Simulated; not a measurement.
**SrHg: stress in a strained cell**

Aim: deform SrHg (x and y strained by +1 %, z held) and compute stress, forces and field gradients with LAPW, PAW and all-electron datasets made for the crystal.

Method: DFT PBE, scalar-relativistic.

## Step 1: Starting point

Symmetry: Pm-3m, No. 221, cubic system. Conventional cell: a = 3.955 Å, b = 3.955 Å, c = 3.955 Å, α = 90.00°, β = 90.00°, γ = 90.00°. Around Sr (site symmetry m-3m) lie 8 Hg at 3.43 Å. Hg (site symmetry m-3m) has 8 Sr at 3.43 Å in its first shell of neighbours.

Structure file:

```
Sr Hg
1.0
     3.95500    0.00000    0.00000
     0.00000    3.95500    0.00000
     0.00000    0.00000    3.95500
Sr Hg
1 1
Direct
  0.50000 0.50000 0.50000
  0.00000 0.00000 0.00000
```

Atoms are numbered in the order of the input: Sr1, Hg2.

## Step 2: The deformed structure

Space group Pm-3m before, P4/mmm after.

## Step 3: All-electron LAPW

input.yaml

```yaml
crystal:
  lattice:
    - [3.99455, 0.0, 0.0]
    - [0.0, 3.99455, 0.0]
    - [0.0, 0.0, 3.955]
  atoms:
    - { symbol: Sr, position: [0.5, 0.5, 0.5] }
    - { symbol: Hg, position: [0.0, 0.0, 0.0] }
kpoints:
  mp_grid: { grid: [8, 8, 8] }
scf:
  occupations: { method: fermi_dirac, width: 0.08 }
hamiltonian:
  xc: pbe
  pseudopotentials: { kind: all_electron, lapw: { basis_error: 0.001 } }
output:
  forces: true
  stress: true
  eigenvalues: true
```

Command:

```sh
$ dft run input.yaml --threads 1 --pin off --max-ram 2048MiB --backend cpu --events-out ev --progress --plain --runs-dir out
```

What it wrote, shortened:

```text
LAPW: plane waves up to 6.101 Å⁻¹, error target 1.0e-3 eV per atom; small_component_spin mean_spin; Sr in spheres of 1.622 Å, 26 of its electrons in bands, Dirac shells []; Hg in spheres of 1.826 Å, 34 of its electrons in bands, Dirac shells []
[...]
Pseudopotentials: kind: all_electron
Pseudopotential: Sr, LAPW, valence charge 26, Koelling and Harmon's equation, gaussian nucleus
Pseudopotential: Hg, LAPW, valence charge 34, Koelling and Harmon's equation, gaussian nucleus
Functional definition: PBE
[...]
Crystal: 2 atoms, lattice volume = 63.108 Å³
Basis set: ecut = 141.80510625411134 eV, 251 PW (Γ), exchange–correlation at level 2
Bands: 36, of which v1, the nominal top of the filled ones, is band 30 counted from 1 (29 counted from 0)
Symmetry: 16 space group operations
Space group: P4/mmm (ITA 123), of the structure as read, at distance tolerance 4.0e-5 Å
k-points: 75 of 512
[...]
SCF iter   1: F=—  HF=-620350.238735 eV  |F-HF|=—  |Δ(HF+E_count)|=         —  Δρ=6.20e-3  dr2=2.60e-2  ethr=4.34e-5  ⟨swp⟩=3.2  Hψ=17088  notcnv=0
[...]
SCF iter  10: F=-620350.033010 eV  HF=-620350.033010 eV  |F-HF|=5.94e-9  |Δ(HF+E_count)|=   2.07e-7  Δρ=3.89e-6  dr2=9.39e-9  ethr=4.14e-10  ⟨swp⟩=2.9  Hψ=8476  notcnv=0
[...]
SCF converged after 10 iterations
Free energy (F): -620350.033010 eV
[...]
E sigma→0 (E₀):  -620350.015518 eV
Entropy (-TS):   -0.034985 eV (-17.493 meV/atom)
Fermi energy:    12.255199 eV
[...]
--- Forces (eV/Å), atoms counted from 1 ---
  atom   1  Sr     0.00000000     0.00000000     0.00000000
  atom   2  Hg    -0.00000000     0.00000000     0.00000000
[...]
--- Stress (GPa, compression-positive) ---
        0.647486       0.000000       0.000000
        0.000000       0.647486       0.000000
        0.000000       0.000000       0.715739
  P = ⅓ Tr σ = 0.6702 GPa (6.702 kbar)
--- Band table (eV; the first three rows and the last of 75) ---
[...]
```

Wall time 24 s (1 thread of Arm Neoverse V1, shared host); peak memory 0.41 GiB.

Result: pressure 0.67 GPa; no gap.

## Step 4: PAW with frozen cores

Edit input.yaml of step 3 so:

```diff
@@ -14,3 +14,3 @@
   xc: pbe
-  pseudopotentials: { kind: all_electron, lapw: { basis_error: 0.001 } }
+  pseudopotentials: { kind: paw }
 output:
@@ -19 +19,2 @@
   eigenvalues: true
+  efg: { contact_densities: true }
```

Command:

```sh
$ dft run input.yaml --threads 1 --pin off --max-ram 2048MiB --backend cpu --events-out ev --progress --plain --runs-dir out
```

What it wrote, shortened:

```text
Sr, Hg: output.efg is read without spin–orbit coupling, which moves field gradients at and beside such atoms by some per cent and up to a factor of two; PAW files take it under magnetization.noncollinear and magnetization.spin_orbit
[...]
Pseudopotentials: kind: paw
Pseudopotential: Sr, paw, valence charge 10, recommended cutoff 420 eV (normal)
Pseudopotential: Hg, paw, valence charge 20, recommended cutoff 420 eV (normal)
Functional definition: PBE
[...]
Crystal: 2 atoms, lattice volume = 63.108 Å³
Basis set: ecut = 420 eV, 1229 PW (Γ), exchange–correlation on 54×54×54 points (8 copies of the dense FFT grid, shifted against one another)
Bands: 19, of which v1, the nominal top of the filled ones, is band 15 counted from 1 (14 counted from 0)
Symmetry: 16 space group operations
Space group: P4/mmm (ITA 123), of the structure as read, at distance tolerance 4.0e-5 Å
k-points: 75 of 512
[...]
  atom   1  Sr     0.00000000     0.00000000     0.00000000
  atom   2  Hg    -0.00000000    -0.00000000     0.00000000
[...]
--- Stress (GPa, compression-positive) ---
        0.650148       0.000000       0.000000
        0.000000       0.650148       0.000000
        0.000000       0.000000       0.718344
  P = ⅓ Tr σ = 0.6729 GPa (6.729 kbar)
--- PAW observables at the nuclei: V_zz in 10²¹ V/m², potentials from the cell's mean, atoms counted from 1 ---
  atom   1  Sr V_zz =    +0.282245   η = 0.0000   by run symmetry: allowed
            electrostatic potential = -5510.611099 V   contact ρ = 401077.600815 e/Å³
  atom   2  Hg V_zz =    +0.660965   η = 0.0000   by run symmetry: allowed
            electrostatic potential = -16789.617811 V   contact ρ = 14129651.951658 e/Å³
--- Band table (eV; the first three rows and the last of 75) ---
  k-point 0: bands = ["-104.9426", "-53.3600", "-53.3600", "-53.3600", "-25.5467", "-7.4851", "-7.4851", "-7.4780", "2.9807", "2.9870", "3.2946", "3.3030", "3.3030", "3.5659", "11.8912", "11.8943", "14.2968", "14.2968", "14.4684"]
[...]
```

It took 7.2 s on 1 thread of Arm Neoverse V1, shared host; peak memory 0.41 GiB.

In short: pressure 0.67 GPa; no gap; Vzz Sr1 0.28 (η = 0.00), Hg2 0.66 (η = 0.00) (10²¹ V/m²).

## Step 5: Datasets made for this crystal

Edit input.yaml of step 4 so:

```diff
@@ -14,3 +14,3 @@
   xc: pbe
-  pseudopotentials: { kind: paw }
+  pseudopotentials: { kind: all_electron, datasets: crystal }
 output:
```

Command:

```sh
$ dft run input.yaml --threads 1 --pin off --max-ram 2048MiB --backend cpu --events-out ev --progress --plain --runs-dir out
```

What it wrote, shortened:

```text
[...]
band count auto-derived: 18 (N_el = 22.0; filled up to band 11; 15 by the electrons, moments and atoms)
Sr, Hg: output.efg is read without spin–orbit coupling, which moves field gradients at and beside such atoms by some per cent and up to a factor of two; PAW files take it under magnetization.noncollinear and magnetization.spin_orbit
[...]
Pseudopotentials: kind: all_electron
Pseudopotential: Sr, paw, valence charge 10, recommended cutoff 260 eV (normal), Koelling and Harmon's equation, gaussian nucleus
Pseudopotential: Hg, paw, valence charge 12, recommended cutoff 260 eV (normal), Koelling and Harmon's equation, gaussian nucleus
Functional definition: PBE
[...]
Crystal: 2 atoms, lattice volume = 63.108 Å³
Basis set: ecut = 260 eV, 619 PW (Γ), exchange–correlation on 48×48×48 points (8 copies of the dense FFT grid, shifted against one another)
[...]
--- Forces (eV/Å), atoms counted from 1 ---
  atom   1  Sr     0.00000000     0.00000000     0.00000000
  atom   2  Hg    -0.00000000     0.00000000     0.00000000
[...]
--- Stress (GPa, compression-positive) ---
        0.647536       0.000000       0.000000
        0.000000       0.647536       0.000000
        0.000000       0.000000       0.715597
  P = ⅓ Tr σ = 0.6702 GPa (6.702 kbar)
--- PAW observables at the nuclei: V_zz in 10²¹ V/m², potentials from the cell's mean, atoms counted from 1 ---
  atom   1  Sr V_zz =    +0.278137   η = 0.0000   by run symmetry: allowed
            electrostatic potential = -5510.584941 V   contact ρ = 401147.663054 e/Å³
  atom   2  Hg V_zz =    +0.660139   η = 0.0000   by run symmetry: allowed
            electrostatic potential = -16789.614144 V   contact ρ = 14120929.882169 e/Å³
--- Band table (eV; the first three rows and the last of 75) ---
  k-point 0: bands = ["-23.5944", "-5.5324", "-5.5324", "-5.5253", "4.9332", "4.9395", "5.2473", "5.2557", "5.2557", "5.5189", "13.8442", "13.8472", "16.2484", "16.2484", "16.4200", "17.5726"]
[...]
```

It took 11 s on 1 thread of Arm Neoverse V1, shared host; peak memory 0.5 GiB.

In short: pressure 0.67 GPa; no gap; Vzz Sr1 0.28 (η = 0.00), Hg2 0.66 (η = 0.00) (10²¹ V/m²).

## Step 6: Stress and forces compared

Stress (GPa, compression positive):

| method | xx | yy | zz | yz | xz | xy |
| --- | --- | --- | --- | --- | --- | --- |
| LAPW | 0.65 | 0.65 | 0.72 | 0.00 | 0.00 | 0.00 |
| PAW | 0.65 | 0.65 | 0.72 | 0.00 | 0.00 | 0.00 |
| crystal datasets | 0.65 | 0.65 | 0.72 | 0.00 | 0.00 | 0.00 |

| method | pressure (GPa) | Vzz Sr1 (10²¹ V/m²) | Vzz Hg2 (10²¹ V/m²) | SCF cycles, by the record's count | time |
| --- | --- | --- | --- | --- | --- |
| LAPW | 0.67 | – | – | 10 | 24 s |
| PAW | 0.67 | 0.28 | 0.66 | 7 | 7.2 s |
| crystal datasets | 0.67 | 0.28 | 0.66 | 8 | 11 s |

## Step 7: Results

```
                                 quantity                                           value
                                 pressure  LAPW 0.67, PAW 0.67, crystal datasets 0.67 GPa
largest shear or deviatoric stress (LAPW)                                        0.05 GPa
```

In words: The largest part of the stress beyond the pressure is 0.05 GPa in size, in the zz component; the atoms are carried along and not relaxed. No run of the undeformed cell stands beside it, so pressure and stress hold what the given cell had before the change, as far as its symmetry allows. PAW: stress within 0.01 GPa of LAPW. Crystal datasets: stress within 0.01 GPa of LAPW. Spin-orbit coupling is left out, though the cell holds Hg; in elements this heavy it can shift bands and gaps by tenths of an eV.
